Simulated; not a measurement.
# Ni3P (Nickelphosphide): from the listed structure to its properties, part 3 of 3

The task, for Ni3P (Nickelphosphide): find the equilibrium cell and see whether it has a gap, which orbitals make up the states near it and how charge is shared.

DFT PBEsol, scalar-relativistic, plane waves, PAW. The steps go on from the part before.

## 5. Static run: bands, density of states and charges

Contents of input.yaml:

```yaml
crystal:
  lattice:
    - [-4.4180501964, 4.4180501964, 2.1602193589]
    - [4.4180501964, -4.4180501964, 2.1602193589]
    - [4.4180501964, 4.4180501964, -2.1602193589]
  atoms:
    - { symbol: Ni, position: [0.353517486, 0.3181649994, 0.1889399698] }
    - { symbol: Ni, position: [0.6818350006, 0.8707749703, 0.0353524865] }
    - { symbol: Ni, position: [0.1292250297, 0.1645775162, 0.8110600302] }
    - { symbol: Ni, position: [0.8354224838, 0.646482514, 0.9646475135] }
    - { symbol: Ni, position: [0.0084832087, 0.3414013475, 0.3981284816] }
    - { symbol: Ni, position: [0.6585986525, 0.0567271341, 0.6670818612] }
    - { symbol: Ni, position: [0.9432728659, 0.6103547271, 0.6018715184] }
    - { symbol: Ni, position: [0.3896452729, 0.9915167913, 0.3329181388] }
    - { symbol: Ni, position: [0.9752839463, 0.9232919685, 0.3888280432] }
    - { symbol: Ni, position: [0.0767080315, 0.4655360747, 0.0519919778] }
    - { symbol: Ni, position: [0.5344639253, 0.5864559031, 0.6111719568] }
    - { symbol: Ni, position: [0.4135440969, 0.0247160537, 0.9480080222] }
    - { symbol: P, position: [0.5281900897, 0.7653641042, 0.3337960286] }
    - { symbol: P, position: [0.2346358958, 0.5684319244, 0.7628259856] }
    - { symbol: P, position: [0.4315680756, 0.1943940611, 0.6662039714] }
    - { symbol: P, position: [0.8056059389, 0.4718099103, 0.2371740144] }
basis:
  ecutwfc: 420
kpoints:
  mp_grid: { grid: [10, 10, 10] }
  band_path:
    path:
      - [[0.0, 0.0, 0.0], [-0.5, 0.5, 0.0], [-0.5, 0.5, 0.5], [0.0, 0.0, 0.0], [-0.30976878, -0.30976878, 0.30976878]]
      - [[-0.69023122, 0.30976878, 0.69023122], [-0.5, 0.5, 0.5]]
      - [[-0.5, 0.5, 0.0], [-0.75, 0.25, 0.25], [-0.5, 0.0, 0.5], [0.0, 0.0, 0.0]]
    npoints: 10
hamiltonian:
  xc: pbesol
scf:
  occupations: { method: gaussian, width: 0.1 }
  n_extra_bands: 40
output:
  forces: true
  stress: true
  eigenvalues: true
  populations: true
  dos: { projected: true, de: 0.02, nscf_kmesh: { grid: [15, 15, 15] } }
  bader: false
  write_density: true
  write_potential: true
  elf: true
  volumetric_format: npy
```

The run is started by

```console
> dft run input.yaml --threads 8 --pin off --max-ram 22528MiB --backend cpu --events-out ev --progress --plain --runs-dir out
```

What it wrote:

```text
Warning: RAYON_NUM_THREADS=8 ignored (pool sized by the plan → 8); use --threads N
scf.n_extra_bands = 40 over 118 filled bands (N_el = 236.0): the run solves 158 bands
Engine: dft, x86_64-unknown-linux-gnu
Pseudopotentials: kind: paw
Pseudopotential: Ni, paw, valence charge 18, recommended cutoff 420 eV (normal), Ni.paw
Pseudopotential: P, paw, valence charge 5, recommended cutoff 420 eV (normal), P.paw
Functional definition: PBEsol
  exchange = pbesol_x
  correlation = pbesol_c
Crystal: 16 atoms, lattice volume = 168.663 Å³
Basis set: ecut = 420 eV, 3291 PW (Γ), exchange–correlation on 90×90×90 points (8 copies of the dense FFT grid, shifted against one another)
Bands: 158, of which v1, the nominal top of the filled ones, is band 118 counted from 1 (117 counted from 0)
Symmetry: 4 space group operations
Space group: I-4 (ITA 82), of the structure as read, at distance tolerance 5.5e-5 Å
k-points: 144 of 1000 (time reversal used)
Non-local potential: Ni, projectors of the file, l = 0: 3, l = 1: 2, l = 2: 3, l = 3: 1
Non-local potential: P, projectors of the file, l = 0: 2, l = 1: 2, l = 2: 2
PAW form: soft (Blöchl's): semilocal exchange-correlation on the pseudo side does not see the compensation charge
PAW frozen core: Ni, regenerated for the run's functional, and the local potential with it (the file was generated under x = pbe(κ = 0.804, μ = 0.2195149727645171), c = pbe(β = 0.06672455060314922))
PAW frozen core: P, regenerated for the run's functional, and the local potential with it (the file was generated under x = pbe(κ = 0.804, μ = 0.2195149727645171), c = pbe(β = 0.06672455060314922))
PAW one-centre angular grid: Ni, 590 points (default); XC on 64 Gauss nodes
PAW one-centre angular grid: P, 110 points (default); XC on 64 Gauss nodes
Initial density: superposition of atomic densities (neutral atoms: chi_scale 0, normalization atom), corrected by the library's trained network
Initial wavefunctions: pseudopotential atomic-orbital guess
Functional: x = pbesol(κ = 0.804, μ = 0.12345679012345678), c = pbesol(β = 0.046)
SCF iter   1: F=—  HF=-72628.186829 eV  |F-HF|=—  |Δ(HF+E_count)|=         —  Δρ=2.28e-2  dr2=4.67e-1  ethr=1.77e-3  ⟨swp⟩=5.1  Hψ=83704  notcnv=0  defer=2973
preconditioner: auto → Kerker (q_TF=auto, 2.885 Å⁻¹)  [metal: Δε(μ)=0.004 eV  Ē_g=10.603 eV  σ=0.100 eV  W_gap=0.02  n_scr=56 (ndim 8)  ℏωp=33.8 eV  f_vac=0.000  D(μ)=8.67/eV (n_scr^D=78)]
SCF iter   2: F=—  HF=-72628.096466 eV  |F-HF|=—  |Δ(HF+E_count)|=   9.04e-2  Δρ=6.54e-3  dr2=4.76e-2  ethr=1.98e-4  ⟨swp⟩=3.0  Hψ=44374  notcnv=0  defer=4554
SCF iter   3: F=—  HF=-72628.088288 eV  |F-HF|=—  |Δ(HF+E_count)|=   8.18e-3  Δρ=1.80e-3  dr2=6.61e-3  ethr=2.02e-5  ⟨swp⟩=2.1  Hψ=20887  notcnv=0  defer=4554
SCF iter   4: F=—  HF=-72628.086782 eV  |F-HF|=—  |Δ(HF+E_count)|=   1.51e-3  Δρ=4.49e-4  dr2=6.87e-4  ethr=2.80e-6  ⟨swp⟩=2.0  Hψ=25154  notcnv=0  defer=4554
SCF iter   5: F=—  HF=-72628.086725 eV  |F-HF|=—  |Δ(HF+E_count)|=   5.69e-5  Δρ=1.46e-4  dr2=6.81e-5  ethr=2.91e-7  ⟨swp⟩=2.2  Hψ=28085  notcnv=0  defer=4554
SCF iter   6: F=—  HF=-72628.086744 eV  |F-HF|=—  |Δ(HF+E_count)|=   1.85e-5  Δρ=4.58e-5  dr2=5.95e-6  ethr=2.89e-8  ⟨swp⟩=2.0  Hψ=31443  notcnv=0  defer=4554
SCF iter   7: F=—  HF=-72628.086744 eV  |F-HF|=—  |Δ(HF+E_count)|=   5.94e-7  Δρ=1.57e-5  dr2=6.09e-7  ethr=2.52e-9  ⟨swp⟩=2.1  Hψ=33585  notcnv=0  defer=4554
SCF iter   8: F=—  HF=-72628.086744 eV  |F-HF|=—  |Δ(HF+E_count)|=   7.14e-8  Δρ=6.53e-6  dr2=1.10e-7  ethr=4.24e-11  ⟨swp⟩=14.6  Hψ=181234  notcnv=0
SCF iter   9: F=-72628.086744 eV  HF=-72628.086744 eV  |F-HF|=1.01e-8  |Δ(HF+E_count)|=   1.34e-8  Δρ=2.69e-6  dr2=1.00e-8  ethr=4.24e-11  ⟨swp⟩=7.2  Hψ=125152  notcnv=0
SCF 1 converged in 9 iterations: F = -72628.086744 eV  dr2 = 1.00e-8
NSCF: frozen V_eff on 83 k-points
NSCF: frozen V_eff on 456 k-points
SCF converged after 9 iterations
Free energy (F): -72628.086744 eV
Harris-Foulkes:  -72628.086744 eV  (|F-HF|=1.01e-8)
Internal energy: -72628.043581 eV  (E = F + TS)
E sigma→0 (E₀):  -72628.065162 eV
Entropy (-TS):   -0.043163 eV (-2.698 meV/atom)
Fermi energy:    18.273946 eV
--- Per-component energies (eV) ---
  E_band       = -3218.018088
  E_kinetic    = 3730.313764
  E_local      = -44635.458917  (includes V_loc(G=0)·N_el)
  E_nonlocal   = 7801.787892
  E_hartree    = 18916.337420
  E_xc         = -1276.355616
  E_vxc        = -1579.396819  (∫ρ·V_xc dr)
  E_paw        = -21386.021653  (= ΣΔE_a)
  E_vpaw       = -6367.944436  (= ΣTr[D̂ρ^β])
  E_aug_tail   = 0.005775  (compensation charges beyond the density's cutoff)
  E_ewald      = -35781.204096
  E_core_change = 2.551850  (= ΣΔE_core)
  E_smearing   = -0.043163  (= −TS)
  E_closure    = -0.000000  (closes the sum)
  Σ components = -72628.086744   (vs F -72628.086744, Δ=0.00e0)
--- Forces (eV/Å), atoms counted from 1 ---
  atom   1  Ni     0.00039488    -0.00016855    -0.00013699
  atom   2  Ni    -0.00016855    -0.00039488     0.00013699
  atom   3  Ni    -0.00039488     0.00016855    -0.00013699
  atom   4  Ni     0.00016855     0.00039488     0.00013699
  atom   5  Ni     0.00012915    -0.00011718    -0.00039309
  atom   6  Ni    -0.00011718    -0.00012915     0.00039309
  atom   7  Ni    -0.00012915     0.00011718    -0.00039309
  atom   8  Ni     0.00011718     0.00012915     0.00039309
  atom   9  Ni     0.00036156    -0.00018863    -0.00007213
  atom  10  Ni    -0.00018863    -0.00036156     0.00007213
  atom  11  Ni    -0.00036156     0.00018863    -0.00007213
  atom  12  Ni     0.00018863     0.00036156     0.00007213
  atom  13  P     -0.00080026     0.00047492     0.00015847
  atom  14  P      0.00047492     0.00080026    -0.00015847
  atom  15  P      0.00080026    -0.00047492     0.00015847
  atom  16  P     -0.00047492    -0.00080026    -0.00015847
  max |Σ_I F_I| component: 6.94e-18 eV/Å
--- Stress (GPa, compression-positive) ---
       -0.000630      -0.000000       0.000000
        0.000000      -0.000630       0.000000
        0.000000       0.000000      -0.000040
  P = ⅓ Tr σ = -0.0004 GPa (-0.004 kbar)
--- Band table (eV; the first three rows and the last of 144) ---
  k-point 0: bands = ["-84.9839", "-84.9764", "-84.9726", "-84.9726", "-84.7579", "-84.7579", "-84.7530", "-84.7530", "-84.5373", "-84.5317", "-84.5257", "-84.5257", "-45.6959", "-45.6596", "-45.6596", "-45.6391", "-45.5537", "-45.5496", "-45.5496", "-45.5212", "-45.5068", "-45.4954", "-45.4954", "-45.4840", "-45.4831", "-45.4812", "-45.4208", "-45.4208", "-45.3265", "-45.3265", "-45.3252", "-45.3251", "-45.2768", "-45.2768", "-45.2757", "-45.2615", "-45.1591", "-45.1372", "-45.1372", "-45.1293", "-45.0869", "-45.0802", "-45.0802", "-45.0739", "-44.9345", "-44.9170", "-44.8500", "-44.8500", "3.8891", "5.7530", "5.7530", "6.4193", "9.9947", "10.3406", "11.4457", "11.4457", "12.3171", "12.3171", "12.5333", "12.9556", "12.9918", "13.0119", "13.0119", "13.2107", "13.9034", "14.3027", "14.3476", "14.4814", "14.4814", "14.4825", "14.6724", "14.7328", "14.7328", "14.8985", "14.8985", "15.0349", "15.2255", "15.2460", "15.2500", "15.2500", "15.2570", "15.5139", "15.6435", "15.6463", "15.7921", "15.7921", "15.8973", "15.8973", "16.0005", "16.1344", "16.2148", "16.3828", "16.3961", "16.3961", "16.4813", "16.6074", "16.6811", "16.6811", "16.7021", "16.8724", "16.8724", "16.9138", "16.9249", "17.1121", "17.1599", "17.1599", "17.2621", "17.2807", "17.3754", "17.3754", "17.5130", "17.6917", "17.7326", "17.7326", "17.8074", "18.3038", "18.3511", "18.3511", "18.7785", "18.7785", "19.0840", "19.1711", "19.2258", "19.2258", "19.8401", "21.7202", "21.8401", "21.8401", "22.5977", "22.9531", "23.9402", "24.4165", "24.5157", "24.5157", "24.7393", "25.0676", "25.0676", "25.4029", "25.7087", "25.7087", "26.1152", "26.1152", "26.1563", "26.1927", "26.5087", "26.7711", "27.5722", "27.5722", "27.5763", "28.0600", "28.8420", "29.4033", "29.4033", "30.8625", "31.2117", "31.9482", "32.1823", "32.1823"]
[... 3 lines left out ...]
--- Löwdin populations: 16 sites ---
  site symbol       q [e]
     0     Ni     17.6949
     1     Ni     17.6949
     2     Ni     17.6949
     3     Ni     17.6949
     4     Ni     17.6030
     5     Ni     17.6030
     6     Ni     17.6030
     7     Ni     17.6030
     8     Ni     17.6565
     9     Ni     17.6565
    10     Ni     17.6565
    11     Ni     17.6565
    12      P      5.2400
    13      P      5.2400
    14      P      5.2400
    15      P      5.2400
  spilling = 0.013653 (of n_electrons = 236.000000)
```

Run time: 21 min. Hardware: 8 threads of AMD EPYC (Zen 3), shared host; peak memory 7 GiB.

By site:

| atom | Löwdin electrons |
| --- | --- |
| Ni1 | 17.70 |
| Ni2 | 17.70 |
| Ni3 | 17.70 |
| Ni4 | 17.70 |
| Ni5 | 17.60 |
| Ni6 | 17.60 |
| Ni7 | 17.60 |
| Ni8 | 17.60 |
| Ni9 | 17.66 |
| Ni10 | 17.66 |
| Ni11 | 17.66 |
| Ni12 | 17.66 |
| P13 | 5.24 |
| P14 | 5.24 |
| P15 | 5.24 |
| P16 | 5.24 |

The Löwdin counts miss 3.22 of the 236 electrons, which the atomic orbitals do not span, so they are no charges.

From bands.tsv, the levels nearest the Fermi level at the path's corners, in eV from the Fermi level:

```
point  band 114  band 115  band 116  band 117  band 118  band 119  band 120  band 121
    Γ     -0.54     -0.47      0.03      0.08      0.08      0.51      0.51      0.81
    X     -0.48     -0.43     -0.29     -0.23      0.23      0.43      0.83      0.85
    M     -0.56     -0.44      0.04      0.35      0.35      0.45      0.72      0.73
    Γ     -0.54     -0.47      0.03      0.08      0.08      0.51      0.51      0.81
    Z     -0.66     -0.55     -0.34     -0.34     -0.17      0.14      0.14      0.48
   Z0     -0.66     -0.55     -0.34     -0.34     -0.17      0.14      0.14      0.48
    M     -0.56     -0.44      0.04      0.35      0.35      0.45      0.72      0.73
    X     -0.48     -0.43     -0.29     -0.23      0.23      0.43      0.83      0.85
    P     -0.60     -0.60     -0.56     -0.38     -0.36     -0.29     -0.26      0.51
    N     -0.55     -0.51     -0.50     -0.43     -0.37     -0.34      0.11      0.49
    Γ     -0.54     -0.47      0.03      0.08      0.08      0.51      0.51      0.81
```

States per cell in windows of 1 eV, from dos.tsv and pdos.tsv (zero at the Fermi level):

```
from  to  total  Ni 4s  Ni 3d  P 3p
  -8  -7   5.99   1.48   1.10  3.11
  -7  -6   5.73   0.88   1.70  2.91
  -6  -5  10.36   0.56   4.47  5.11
  -5  -4   3.93   0.48   2.72  0.57
  -4  -3  25.51   1.46  22.01  0.75
  -3  -2  26.10   0.58  24.17  0.39
  -2  -1  31.62   0.25  30.38  0.40
  -1   0  21.69   0.32  20.06  0.76
   0   1   6.68   0.33   4.37  1.42
   1   2   5.76   0.38   2.91  1.89
   2   3   4.05   0.83   1.33  1.03
   3   4   3.83   1.27   0.84  0.70
   4   5   4.95   1.96   0.68  0.55
   5   6   5.91   2.04   0.58  0.57
```

A further 105 or so states lie below the table's range.

Axes a, b and c in the maps are those of this run's conventional cell (a, b, c = 8.836, 8.836, 4.320 Å).

Density in a lattice plane of the grid's cell (edges 8.84 and 8.84 Å, at 0.020 of the third edge), which holds Ni and P.

Values in e/Å³, 12 rows by 12 columns:
```
 0.24  0.29  0.21  0.30  6.41  3.17  0.41  0.50  0.39  0.25  0.39  0.45
 0.20  0.31  0.37  0.24  0.26  0.38  0.68  0.60  0.38  0.28  0.30  0.23
 0.33  0.28  0.43  0.28  0.26  0.37  0.64  0.56  0.48  0.28  0.22  0.29
11.10  0.40  0.42  0.47  0.35  0.37  0.44  0.46  0.40  0.37  0.28  5.27
 5.06  0.49  0.58  0.51  0.49  0.35  0.23  0.25  0.32  0.42  0.40  2.69
 0.34  0.41  0.67  0.62  0.42  0.22  0.18  0.22  0.42  0.62  0.67  0.41
 5.05  2.69  0.40  0.42  0.32  0.25  0.23  0.35  0.49  0.51  0.58  0.49
11.09  5.25  0.28  0.37  0.40  0.46  0.44  0.37  0.35  0.47  0.42  0.40
 0.33  0.29  0.22  0.28  0.48  0.56  0.64  0.37  0.26  0.28  0.43  0.28
 0.20  0.23  0.30  0.28  0.38  0.60  0.68  0.38  0.26  0.24  0.37  0.31
 0.24  0.45  0.39  0.25  0.39  0.50  0.42  3.16  6.41  0.30  0.21  0.29
 0.22  0.27  0.22  0.35 13.84  6.13  0.35  6.13 13.83  0.35  0.22  0.27
```
Columns run along the first of these edges and rows up along the second, over one cell in 12 and 12 even steps from the bottom left corner. Atoms in the plane (fractional): Ni at (0.37, 0.97), Ni at (0.63, 0.03), P at (0.79, 0.45), P at (0.21, 0.55).

ELF in the same plane.

Ten even steps from '0' (0.01) to '9' (0.72):
```
333333236852332322332222
322333223433787533333222
333333332248978963233223
333222333369301884223333
233222322369614974333322
323334433347999842233224
633689974323566432223247
534973696322232233454246
226920088322322247999523
336972597323332379527963
232599974222322388002962
564245433223222369637943
674232223466532347998633
342233224899974333443332
222333347941696322322233
333332248810396333322233
332233236987984223333333
322233333578733432233322
322223322323325863233333
433223235742324753232233
```
Columns run along the first of these edges and rows up along the second, over one cell in 24 and 20 even steps from the bottom left corner. Atoms in the plane (fractional): Ni at (0.37, 0.97), Ni at (0.63, 0.03), P at (0.79, 0.45), P at (0.21, 0.55).

Both are smooth fields of the valence electrons: close to the nuclei they are not physical.

Maxima of ELF outside the ion cores: 0.75 beside P, off the lines to its neighbours, 0.8 Å from P; 0.75 on the P–Ni line, 0.8 Å from P; 0.74 in the shell around P, 0.8 Å from P.

## 6. What came out

What follows sums up all 3 parts. Changes of volume or cell count from the first structure of part 1.

| quantity | value |
| --- | --- |
| relaxed cell (conventional) | a = 8.836 Å, b = 8.836 Å, c = 4.320 Å, α = 90.00°, β = 90.00°, γ = 90.00° |
| space group (0.01 Å) | I-4 (No. 82) |
| volume | 10.54 Å³/atom |
| formation energy (elements from runs with the same settings, not shown) | -0.52 eV/atom |
| gap | none (metal) |
| states at the Fermi level | 8.34 per eV per cell |

What this shows: The relaxed volume is 4.0 % smaller than at the start. That is more than thermal expansion of the reported cell explains. There is no gap at this level. Of the projected weight within 0.25 eV of the Fermi level, the largest part is Ni 3d (80 %). Spin polarisation is off in the runs that give these values; a magnetic solution could lie lower.
